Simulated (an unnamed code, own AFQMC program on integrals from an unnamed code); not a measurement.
# RuOF (doublet): AFQMC on the coupled-cluster ladder at angle O2–Ru1–F3 = 121.9°, def2-SVP, part 2 of 2

unnamed code, Gaussian basis, and an in-house AFQMC program on its integrals; all values are calculated; def2-SVP, frozen cores. The steps go on from the part before.

## Step 12: CCSD(T) on ROHF

in.yaml

```yaml
crystal:
  periodic: [false, false, false]
  atoms:
    - {symbol: Ru, position_ang: [-0.215811, 0.000000, -0.056495]}
    - {symbol: O, position_ang: [0.568438, 0.000000, -1.468410]}
    - {symbol: F, position_ang: [0.669388, 0.000000, 1.537164]}
basis:
  gaussian: {orbitals: def2-SVP}
magnetization: {spin_polarized: false, initial_magnetization: 1}
correlation: {method: ccsd_t, electrons: outside_noble_gas, hamiltonian_folder: ham}
```

Launch:

```bash
$ dft run in.yaml --threads 1 --pin off --events-out ev --progress --plain --max-ram 24576MiB --backend cuda --devices 0, --max-vram 18GiB
```

Output, cut to the lines that bear on the results:

```text
Functional definition: HF
  name "HF"
  cite "Fock, Z. Phys. 61, 126 (1930) doi:10.1007/BF01340294"
  parent pbe
[...]
588 factors; integrals over basis functions are off by at most 5.8e-4 eV
[...]
mean field -7296.52702065 eV, -268.1424222454 hartree, gradient 2.4e-6 eV, S^2 0.750000; 25 other end points of the search recorded, 0 dependent functions left out
[...]
determinant -7296.52702065 eV, -268.1424222454 hartree, with singles and doubles -7312.78662836 eV, -268.7399518076 hartree
determinant -7296.47246374 eV, -268.1404173157 hartree, with singles and doubles -7313.08309565 eV, -268.7508467795 hartree
determinant -7295.97536451 eV, -268.1221492560 hartree, with singles and doubles -7312.52203903 eV, -268.7302283290 hartree
determinant -7295.96050350 eV, -268.1216031241 hartree, with singles and doubles -7312.47544117 eV, -268.7285158893 hartree
[...]
determinant -7294.06520252 eV, -268.0519520976 hartree, with singles and doubles -7309.96839622 eV, -268.6363836864 hartree
determinant -7296.52702065 eV, -268.1424222454 hartree, with singles and doubles -7312.82477201 eV, -268.7413535609 hartree
determinant -7296.47246374 eV, -268.1404173157 hartree, with singles and doubles -7313.11126271 eV, -268.7518818997 hartree
unrestricted determinant -7297.27345639 eV, -268.1698532527 hartree, S^2 1.8137
6 core orbitals not correlated: weight in the atoms' cores, before any rotation towards them, 0.989 or more for the frozen orbitals, at most 0.008 for the correlated occupied ones
reference -7296.47246374 eV, -268.1404173157 hartree; 11, 10 occupied and 42, 43 virtual orbitals, 588 factors
second order -17.44082160 eV of doubles, -0.02664167 eV of singles
cycle   1  -16.63879459 eV  change    4.4e-6 eV  update   6.0e-6
perturbative correction -0.89043793 eV, -0.0327229905 hartree
Total energy: -7314.00169626 eV, -268.7846047293 hartree
```

It took 21 s on 1 × NVIDIA H100 80GB HBM3 with 1 thread of AMD EPYC 7R13 (Zen 3), shared host; peak host memory 1.7 GiB.

From the report: correlation -17.5292 eV; T1 0.051; largest double amplitude 0.07.

This run also writes the integrals to the folder ham.

## Step 13: CCSDT(Q) on ROHF

in.yaml: that of step 12 with these lines changed.

```diff
@@ -9,2 +9,2 @@
 magnetization: {spin_polarized: false, initial_magnetization: 1}
-correlation: {method: ccsd_t, electrons: outside_noble_gas, hamiltonian_folder: ham}
+correlation: {method: ccsdt_q, electrons: outside_noble_gas}
```

The command is unchanged.

Output, cut to the lines that bear on the results:

```text
Functional definition: HF
  name "HF"
  cite "Fock, Z. Phys. 61, 126 (1930) doi:10.1007/BF01340294"
  parent pbe
[...]
1067 factors; integrals over basis functions are off by at most 8.0e-8 eV
[...]
mean field -7296.52739521 eV, -268.1424360099 hartree, gradient 2.0e-6 eV, S^2 0.750000; 25 other end points of the search recorded, 0 dependent functions left out
[...]
determinant -7296.52739521 eV, -268.1424360099 hartree, with singles and doubles -7312.78702762 eV, -268.7399664799 hartree
determinant -7296.47281147 eV, -268.1404300947 hartree, with singles and doubles -7313.08345539 eV, -268.7508599995 hartree
determinant -7295.97566629 eV, -268.1221603464 hartree, with singles and doubles -7312.52236099 eV, -268.7302401606 hartree
determinant -7295.96081177 eV, -268.1216144528 hartree, with singles and doubles -7312.47577550 eV, -268.7285281756 hartree
[...]
determinant -7294.06549525 eV, -268.0519628554 hartree, with singles and doubles -7309.96872803 eV, -268.6363958802 hartree
determinant -7296.52739521 eV, -268.1424360099 hartree, with singles and doubles -7312.82515750 eV, -268.7413677272 hartree
determinant -7296.47281147 eV, -268.1404300947 hartree, with singles and doubles -7313.11162164 eV, -268.7518950901 hartree
unrestricted determinant -7297.27378721 eV, -268.1698654102 hartree, S^2 1.8137
6 core orbitals not correlated: weight in the atoms' cores, before any rotation towards them, 0.989 or more for the frozen orbitals, at most 0.008 for the correlated occupied ones
reference -7296.47281147 eV, -268.1404300947 hartree; 11, 10 occupied and 42, 43 virtual orbitals, 1067 factors
second order -17.44086424 eV of doubles, -0.02664178 eV of singles
cycle   1  -15.00588410 eV  change     2.5e0 eV  update   3.1e-1
[...]
cycle  19  -17.55377456 eV  change    1.9e-8 eV  update   1.0e-6
perturbative correction -0.03482371 eV, -0.0012797476 hartree
Total energy: -7314.06140974 eV, -268.7867991591 hartree
```

Run time: 62 s. Hardware: 1 × NVIDIA H100 80GB HBM3 with 1 thread of AMD EPYC 7R13 (Zen 3), shared host; peak host memory 1.7 GiB.

From the report: correlation -17.5886 eV; T1 0.054; largest double amplitude 0.08.

## Step 14: Phaseless AFQMC, CISD trial on ROHF

It reads the integrals that the CCSD(T) run on this determinant wrote.

Launch:

```bash
$ afqmc ham --method phaseless --trial cisd --walkers 4000 --populations 20 --least-time 60 --time-step 0.005 --steps-per-block 50 --equilibration-blocks 40 --max-blocks 4000 --target-error 0.00028 --factor-cut 1e-05 --start spin_pure --seed 5531 --release-times 0.24,0.48,0.8,1.2 --release-step 0.04 --release-every 4 --taylor-order 6
```

Output:

```text
orbitals 53  electrons 11 10  factors 444 of 588
reference energy -268.14041732 Eh
CCSD correlation -0.61146525 Eh in 37 cycles, weight of the determinant in the CISD state 0.7523
energy of the start -268.751869 Eh
 block  time / (1/Eh)  mean weight  energy / Eh
     1     0.250  0.9998  -268.740801
     2     0.500  0.9998  -268.754234
     3     0.750  1.0004  -268.763588
     4     1.000  0.9998  -268.771893
     5     1.250  1.0003  -268.774190
     6     1.500  1.0004  -268.776361
     7     1.750  1.0000  -268.777850
     8     2.000  1.0001  -268.778715
     9     2.250  0.9999  -268.783631
    10     2.500  1.0003  -268.782320
    15     3.750  0.9998  -268.780715
    22     5.500  1.0002  -268.787234
    29     7.250  1.0001  -268.786620
    36     9.000  1.0001  -268.789597
    43    10.750  1.0000  -268.784072
    50    12.500  0.9998  -268.783137
    57    14.250  1.0000  -268.790601
    64    16.000  0.9995  -268.783093
    71    17.750  1.0002  -268.786343
    78    19.500  0.9999  -268.787739
    85    21.250  1.0001  -268.788867
    92    23.000  0.9998  -268.783177
    99    24.750  0.9997  -268.780747
   106    26.500  1.0005  -268.782595
   113    28.250  0.9995  -268.786469
   120    30.000  1.0007  -268.787284
   127    31.750  1.0003  -268.784298
   134    33.500  1.0000  -268.785937
   141    35.250  1.0007  -268.783981
   148    37.000  1.0000  -268.781074
   155    38.750  0.9992  -268.787073
   162    40.500  0.9997  -268.785343
   169    42.250  1.0002  -268.788766
   176    44.000  1.0001  -268.785952
   183    45.750  1.0005  -268.788085
   190    47.500  1.0008  -268.784320
   197    49.250  1.0004  -268.785100
   204    51.000  1.0000  -268.785134
   211    52.750  0.9994  -268.788935
   218    54.500  0.9997  -268.786458
   225    56.250  1.0011  -268.780850
   232    58.000  0.9996  -268.786313
   239    59.750  0.9996  -268.783219
   246    61.500  1.0007  -268.787494
   253    63.250  1.0002  -268.789384
   260    65.000  0.9994  -268.787980
   267    66.750  1.0000  -268.788998
   274    68.500  0.9999  -268.785057
error from the spread of 20 populations
released: time / (1/Eh)  energy / Eh  error  mean overlap
  0.24  -268.786508  0.000401  0.9999
  0.48  -268.788853  0.000364  0.9955
  0.80  -268.789030  0.000458  0.9918
  1.20  -268.801222  0.012848  0.9889
energy -268.786175 +/- 0.000363 Eh
```

Energy -7314.0444 ± 0.0099 eV. Caveats: constraint bias not in the error.

## Step 15: Phaseless AFQMC, single-determinant trial on ROHF

It reads the integrals that the CCSD(T) run on this determinant wrote.

Launch:

```bash
$ afqmc ham --method phaseless --trial hf --walkers 4000 --populations 20 --least-time 40 --time-step 0.005 --steps-per-block 20 --equilibration-blocks 160 --max-blocks 4000 --target-error 0.0013999999999999998 --factor-cut 1e-05 --start spin_pure --seed 2475 --taylor-order 6
```

Output:

```text
orbitals 53  electrons 11 10  factors 444 of 588
reference energy -268.14041732 Eh
CCSD correlation -0.61146525 Eh in 37 cycles, weight of the determinant in the CISD state 0.7523
energy of the start -268.140416 Eh
 block  time / (1/Eh)  mean weight  energy / Eh
     1     0.100  1.0047  -268.342864
     2     0.200  1.0055  -268.465755
     3     0.300  1.0052  -268.544442
     4     0.400  1.0047  -268.601505
     5     0.500  1.0038  -268.643265
     6     0.600  1.0029  -268.672592
     7     0.700  1.0017  -268.680642
     8     0.800  1.0014  -268.691309
     9     0.900  1.0010  -268.708947
    10     1.000  1.0013  -268.731127
    11     1.100  1.0013  -268.734860
    21     2.100  1.0000  -268.762949
    31     3.100  0.9997  -268.777959
    41     4.100  0.9998  -268.793041
    51     5.100  0.9992  -268.778854
    61     6.100  1.0000  -268.778909
    71     7.100  1.0004  -268.770061
    81     8.100  1.0006  -268.789950
    91     9.100  0.9997  -268.800152
   101    10.100  1.0003  -268.778528
   111    11.100  1.0003  -268.795790
   121    12.100  0.9995  -268.782894
   131    13.100  1.0002  -268.808450
   141    14.100  1.0003  -268.780306
   151    15.100  0.9994  -268.786901
   161    16.100  0.9997  -268.784436
   171    17.100  0.9998  -268.786414
   181    18.100  0.9998  -268.788002
   191    19.100  0.9996  -268.794929
   201    20.100  1.0007  -268.806304
   211    21.100  1.0005  -268.778498
   221    22.100  0.9995  -268.802475
   231    23.100  0.9996  -268.782810
   241    24.100  1.0004  -268.777343
   251    25.100  1.0008  -268.805085
   261    26.100  1.0007  -268.794228
   271    27.100  1.0000  -268.796404
   281    28.100  0.9999  -268.771387
   291    29.100  1.0001  -268.774497
   301    30.100  0.9995  -268.776817
   311    31.100  1.0004  -268.794095
   321    32.100  0.9999  -268.792020
   331    33.100  1.0002  -268.778898
   341    34.100  1.0002  -268.803772
   351    35.100  1.0002  -268.766639
   361    36.100  0.9994  -268.795472
   371    37.100  0.9995  -268.805508
   381    38.100  0.9992  -268.781385
   391    39.100  1.0000  -268.781790
   401    40.100  1.0002  -268.789930
   411    41.100  1.0005  -268.779442
   421    42.100  1.0003  -268.802049
error from the spread of 20 populations
energy -268.789377 +/- 0.001348 Eh
```

Hardware: 1 × NVIDIA H100 80GB HBM3 with 2 threads of AMD EPYC 7R13 (Zen 3), shared host.

Energy -7314.1315 ± 0.0367 eV. Caveats: constraint bias not in the error.

## Step 16: AFQMC on the ladder

On the UHF determinant, counted from CCSD(T) (a yardstick, not exact):

```tsv
level	energy (eV)	from CCSD(T) (meV)	statistical error (meV)
HF	-7296.5426	+17424.0	
MP2	-7313.6980	+268.6	
CCSD	-7313.1031	+863.5	
CCSD(T)	-7313.9666	0.0	
Phaseless AFQMC, CISD trial, step 0.005, 4000 walkers	-7314.0410	-74.3	15.2
Phaseless AFQMC, single-determinant trial, step 0.005, 4000 walkers	-7314.1334	-166.8	60.4
```

On the ROHF determinant, counted from CCSD(T) (a yardstick, not exact):

```tsv
level	energy (eV)	from CCSD(T) (meV)	statistical error (meV)
HF	-7296.4725	+17529.2	
MP2	-7313.9399	+61.8	
CCSD	-7313.1113	+890.4	
CCSD(T)	-7314.0017	0.0	
Phaseless AFQMC, CISD trial, step 0.005, 4000 walkers	-7314.0444	-42.7	9.9
Phaseless AFQMC, single-determinant trial, step 0.005, 4000 walkers	-7314.1315	-129.9	36.7
```

The functionals' totals stand on their own zeros and serve differences with other points: PBE -7337.246 eV; r2SCAN -7339.728 eV; PBE0 -7335.221 eV; B3LYP -7341.336 eV; wB97M-V -7336.470 eV; B2PLYP -7331.188 eV.

## Step 17: Results

This closing draws on all 2 parts.

```
                                                      quantity              value
               Phaseless AFQMC, CISD trial on UHF from CCSD(T)   -74.3 ± 15.2 meV
 Phaseless AFQMC, single-determinant trial on UHF from CCSD(T)  -166.8 ± 60.4 meV
              Phaseless AFQMC, CISD trial on ROHF from CCSD(T)    -42.7 ± 9.9 meV
Phaseless AFQMC, single-determinant trial on ROHF from CCSD(T)  -129.9 ± 36.7 meV
```

In words: On UHF the phaseless walk with the CISD trial lies -74.3 meV from CCSD(T), 5 times its error bar. On ROHF the phaseless walk with the CISD trial lies -42.7 meV from CCSD(T), 4 times its error bar. Error bars are statistical and leave out the constraint, the time step and what remains of the start. Ru carries a core potential, and spin-orbit coupling is left out.
